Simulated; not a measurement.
# Zn on ZnO (001)

Aim: for ZnO, compare the adsorption sites of Zn.

Computed with an electronic-structure code (DFT PBEsol, scalar-relativistic, plane waves, PAW, unless a step's input says otherwise).

6 further runs of the same task are left out: 2 that didn't finish, 4 set aside as unsound or not needed.

### 1 The starting structure

It takes space group P3m1 (No. 156, trigonal). Conventional cell: a = 3.230 Å, b = 3.230 Å, c = 25.453 Å, α = 90.00°, β = 90.00°, γ = 120.00°. O (site symmetry 3m) is surrounded by 3 Zn at 1.97 Å. Zn (site symmetry 3m) is surrounded by 4 O at 1.97 to 1.98 Å. O (site symmetry 3m) has 4 Zn at 1.97 to 1.98 Å in its first shell of neighbours. Around Zn (site symmetry 3m) lie 4 O at 1.97 to 2.07 Å. O (site symmetry 3m) has 4 Zn at 1.92 to 2.07 Å in its first shell of neighbours. Around Zn (site symmetry 3m) lie 4 O at 1.92 to 2.15 Å. O (site symmetry 3m) has 4 Zn at 1.89 to 2.15 Å in its first shell of neighbours. Around Zn (site symmetry 3m) lie 3 O at 1.89 Å.

Coordinates:

```
O Zn
1.0
     3.23002    0.00000    0.00000
    -1.61501    2.79728    0.00000
     0.00000    0.00000   25.45273
O Zn
4 4
Direct
  0.33333 0.66667 0.33395
  0.66667 0.33333 0.43638
  0.33333 0.66667 0.54266
  0.66667 0.33333 0.64566
  0.66667 0.33333 0.35875
  0.33333 0.66667 0.46119
  0.66667 0.33333 0.56113
  0.33333 0.66667 0.65879
```

Miller indices refer to the conventional cell of the relaxed bulk, P6_3mc (No. 186): a = 3.230 Å, b = 3.230 Å, c = 5.214 Å, α = 90.00°, β = 90.00°, γ = 120.00°.

It is a (001) slab, 8.5 Å thick as cut, with 17 Å of vacuum; its outer planes are Zn (top) and O (bottom). An earlier relaxation, lower half held, gave -15366.4007 eV, work function 3.00 eV (top face), 8.16 eV (bottom face), dipole along +c 0.258 e·Å per cell.

### 2 Zn at the top (Zn) site

File input.yaml:

```yaml
crystal:
  lattice:
    - [3.2300235187, 0.0, 0.0]
    - [-1.6150117593, 2.797282422, 0.0]
    - [0.0, 0.0, 27.4527336707]
  atoms:
    - { symbol: O, position: [0.3333333333, 0.6666666667, 0.3096230817] }
    - { symbol: Zn, position: [0.6666666667, 0.3333333333, 0.3326185255] }
    - { symbol: O, position: [0.6666666667, 0.3333333333, 0.404591716] }
    - { symbol: Zn, position: [0.3333333333, 0.6666666667, 0.4275871598] }
    - { symbol: O, position: [0.3333333333, 0.6666666667, 0.5031237839] }
    - { symbol: Zn, position: [0.6666666667, 0.3333333333, 0.5202518515] }
    - { symbol: O, position: [0.6666666667, 0.3333333333, 0.5986212431] }
    - { symbol: Zn, position: [0.3333333333, 0.6666666667, 0.6107911764] }
    - { symbol: Zn, position: [0.3333333333, 0.6666666667, 0.699671214] }
basis:
  ecutwfc: 420
kpoints:
  mp_grid: { grid: [9, 9, 1] }
hamiltonian:
  xc: pbesol
scf:
  occupations: { method: gaussian, width: 0.05 }
output:
  forces: true
  eigenvalues: true
  write_density: true
  write_potential: true
  elf: true
  volumetric_format: npy
relax:
  adjacent_minimum: "off"
  f_tol: 0.03
  max_steps: 70
  constraints: [{ sites: [0, 1, 2, 3] }]
efield:
  axis: 3
  dipole_correction: true
  ramp_width: 0.04
```

Command:

```console
$ dft run input.yaml --threads 2 --pin off --max-ram 5120MiB --backend cpu --events-out ev --progress --plain --runs-dir out
```

The log of the run (excerpt; [...] marks lines left out):

```text
Warning: RAYON_NUM_THREADS=2 ignored (pool sized by the plan → 2); use --threads N
[...]
Pseudopotentials: kind: paw
Pseudopotential: O, paw, valence charge 6, recommended cutoff 420 eV (normal), O.paw
Pseudopotential: Zn, paw, valence charge 12, recommended cutoff 420 eV (normal), Zn.paw
Functional definition: PBEsol
[...]
Crystal: 9 atoms, lattice volume = 248.043 Å³
Basis set: ecut = 420 eV, 4939 PW (Γ), exchange–correlation on 48×48×384 points (8 copies of the dense FFT grid, shifted against one another)
Bands: 51, of which v1, the nominal top of the filled ones, is band 42 counted from 1 (41 counted from 0)
Symmetry: 6 space group operations
Space group: P3m1 (ITA 156), of the structure as read, at distance tolerance 6.3e-5 Å
k-points: 12 of 81 (time reversal used)
[...]
SCF iter   1: F=—  HF=-18646.695778 eV  |F-HF|=—  |Δ(HF+E_count)|=         —  Δρ=8.72e-3  dr2=1.45e0  ethr=1.77e-3  p=0.191 e·Å  D=1.39e-1 V/Å  ΔV_dip=-3.82 eV  dr2_dipole=9.00e-1  V_vac-E_F(+/−)=3.80/7.62 eV  ⟨swp⟩=10.8  Hψ=3377  notcnv=0  defer=11
[...]
relax step   1: F+E_penalty+E_count = -18646.59730334 eV  Δ(F+E_penalty+E_count) = +0.000e0 eV  max|allowed force component| = 9.895e-1 eV/Å  Δτ_max = 0.0000 Å  (12 SCF iters, dr2 threshold 2.25e-5 eV, accepted)
[...]
relax step   4: F+E_penalty+E_count = -18646.73140829 eV  Δ(F+E_penalty+E_count) = -2.188e-3 eV  max|allowed force component| = 1.050e-1 eV/Å  Δτ_max = 0.0541 Å  (8 SCF iters, dr2 threshold 1.83e-6 eV, accepted)
[...]
WARN: The output density's exchange-correlation potential varies sharply where the density is thin. Do not read a vacuum level from v_tot or v_xc, or from such a field of the output density. On a cell that repeats whose density bears no net charge and no dipole along the vacuum's axis use [...]
Entropy (-TS):   -0.007249 eV (-0.805 meV/atom)
Fermi energy:    0.340569 eV
Dipole field:    D = 0.156976 V/Å  (p = 0.215179 e·Å, saw-weighted, corrected)
Work function:   Φ+ = 3.8921 eV   Φ− = 8.2014 eV
Levels:          The Fermi level and band energies are counted from a zero that moves with the ramp; work functions are not
[...]
--- Forces (eV/Å), atoms counted from 1 ---
  atom   1  O      0.00000000     0.00000000     1.30272086
  atom   2  Zn    -0.00000000     0.00000000    -1.72312102
  atom   3  O     -0.00000000    -0.00000000     1.00268109
  atom   4  Zn     0.00000000    -0.00000000    -0.56279522
  atom   5  O      0.00000000     0.00000000    -0.00482449
  atom   6  Zn     0.00000000     0.00000000    -0.02123450
  atom   7  O     -0.00000000    -0.00000000     0.00431180
  atom   8  Zn     0.00000000    -0.00000000    -0.00469948
[...]
--- Band table (eV; the first three rows and the last of 12) ---
[...]
--- Relaxed structure (5 steps of the walk, 5 accepted, 0 SCFs on fresh bases) ---
  F+E_penalty+E_count = -18646.73249484 eV   max|allowed force component| = 2.123e-2 eV/Å
  atoms:
    - { symbol: O, position: [0.33333333333333337, 0.6666666666666667, 0.3096230817000001] }
    - { symbol: Zn, position: [0.6666666666666666, 0.3333333333333334, 0.3326185255] }
    - { symbol: O, position: [0.6666666666666666, 0.3333333333333334, 0.404591716] }
    - { symbol: Zn, position: [0.33333333333333337, 0.6666666666666667, 0.42758715980000006] }
    - { symbol: O, position: [0.33333333333333337, 0.6666666666666667, 0.5017699741226077] }
    - { symbol: Zn, position: [0.6666666666666666, 0.3333333333333334, 0.5212703867679047] }
    - { symbol: O, position: [0.6666666666666666, 0.3333333333333334, 0.5960343105305238] }
    - { symbol: Zn, position: [0.33333333333333337, 0.6666666666666667, 0.6161428394004477] }
    - { symbol: Zn, position: [0.33333333333333337, 0.6666666666666667, 0.7091065339299379] }
```

It took 84 s on 2 threads of AMD EPYC 7R43 (Zen 3), shared host; peak memory 0.61 GiB.

The steps of the relaxation:

| step | energy from step 1 (eV/cell) | largest force component (eV/Å) |
| --- | --- | --- |
| 1 | 0.0000 | 0.9895 |
| 2 | -0.0913 | 0.6125 |
| 3 | -0.1319 | 0.1618 |
| 4 | -0.1341 | 0.1050 |
| 5 | -0.1352 | 0.0212 |

Step 1 is the start.

The cell repeats along c, and a dipole correction in the vacuum removes the field between the copies.

Atoms 1, 2, 3, 4, counted from 1, stay fixed.

This gives work function 3.89 eV (top face), 8.20 eV (bottom face); dipole along +c 0.215 e·Å per cell.

Density in a lattice plane of the grid's cell (edges 3.23 and 27.45 Å, at 0.667 of the third edge), which holds O and Zn.

Values in e/Å³, 12 rows by 6 columns:
```
 0.00  0.00  0.00  0.00  0.00  0.00
 0.00  0.00  0.00  0.00  0.00  0.00
 0.05  0.12  0.18  0.12  0.05  0.04
 0.08  0.19  0.27  0.19  0.08  0.05
 0.22  0.25  0.44  0.26  0.23  0.31
 0.31  2.60  7.23  2.65  0.33  0.20
 0.32  2.01 16.48  2.19  0.35  0.36
 0.29  0.67  1.41  0.68  0.30  0.38
 0.00  0.01  0.02  0.01  0.00  0.00
 0.00  0.00  0.00  0.00  0.00  0.00
 0.00  0.00  0.00  0.00  0.00  0.00
 0.00  0.00  0.00  0.00  0.00  0.00
```
Columns run along the first of these edges and rows up along the second, over one cell in 6 and 12 even steps from the bottom left corner. Atoms in the plane (fractional): O at (0.33, 0.31), Zn at (0.33, 0.43), O at (0.33, 0.50), Zn at (0.33, 0.62), Zn at (0.33, 0.71).

ELF in the same plane.

Ten even steps from ' ' (0.00) to '@' (0.81):
```
            
            
            
    ..      
----::----::
::..  ..::::
..::::::..  
--..  ..--**
............
--@@--@@--..
....  ......
--..::..==##
..--++--....
--@@%%@@==..
  ..::..    
            
            
            
            
            
```
Columns run along the first of these edges and rows up along the second, over one cell in 6 and 20 even steps from the bottom left corner. Atoms in the plane (fractional): O at (0.33, 0.31), Zn at (0.33, 0.43), O at (0.33, 0.50), Zn at (0.33, 0.62), Zn at (0.33, 0.71).

Both are smooth fields of the valence electrons: close to the nuclei they are not physical.

Maxima of ELF outside the ion cores: 0.88 beside O, off the lines to its neighbours, 0.6 Å from O; 0.84 in the shell around O, 0.6 Å from O.

(Part 1 of 2 ends here.)
